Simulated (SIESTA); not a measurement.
The system is Al3Pd.

```
Pd Al
1.0
     3.94691    0.00000    0.00000
     0.00000    3.94691    0.00000
     0.00000    0.00000    3.94691
Pd Al
1 3
Direct
  0.00000 0.00000 0.00000
  0.50000 0.50000 0.00000
  0.50000 0.00000 0.50000
  0.00000 0.50000 0.50000
```

The cell comes from a database or a generator and needn't be the stable form of this composition.

* Program: SIESTA 5.4.2
* Task: single point
* Functional: PBE
* Potentials or basis: PseudoDojo 0.4 standard (PBE files)
* Basis: DZP (energy shift 0.003 Ry; two zetas on semicore shells)
* Grid cutoff: 800 Ry
* Energy shift: 0.003 Ry
* k mesh: 7 × 7 × 7
* Occupations: fermi-dirac, width 0.05 eV
* Spin: no spin polarisation

On this cell: pressure 1.8 GPa; largest force zero by symmetry; band gap on the k mesh none (metal or under the smearing width).

The same run follows on a disturbed copy (atoms moved at random, drawn with an rms of 0.05 Å):

```
Pd Al
1.0
     3.94691    0.00000    0.00000
     0.00000    3.94691    0.00000
     0.00000    0.00000    3.94691
Pd Al
1 3
Direct
  0.99924 0.00047 0.00216
  0.48637 0.49260 0.02024
  0.48967 0.00460 0.49874
  0.99742 0.50342 0.50314
```

Task: What does the disturbed cell give?

Result: The energy (extrapolated to zero smearing) moves by +8.2 meV/atom; pressure 2.0 GPa; largest force 0.603 eV/Å; band gap on the k mesh none (metal or under the smearing width).

Forces on the atoms (eV/Å):
```
Pd  -0.130 -0.044 -0.071
Al   0.239  0.223 -0.507
Al   0.171 -0.184  0.334
Al  -0.280  0.005  0.245
```

Stress tensor (GPa, compression positive):
```
 1.88  0.08 -0.13
 0.08  2.03 -0.20
-0.13 -0.20  2.03
```

Caveats: the basis of atomic orbitals isn't converged, which shifts pressures, moduli and gaps.

Of two timed runs behind this (PBE single point; inputs of 4 atoms), the shorter needed 2.8 min of wall time and the longer 3 min, on one thread of AMD EPYC 9R45 (Zen 5). Launch command: `siesta Al3Pd.fdf > Al3Pd.out 2>&1`. The hosts were shared with other jobs.
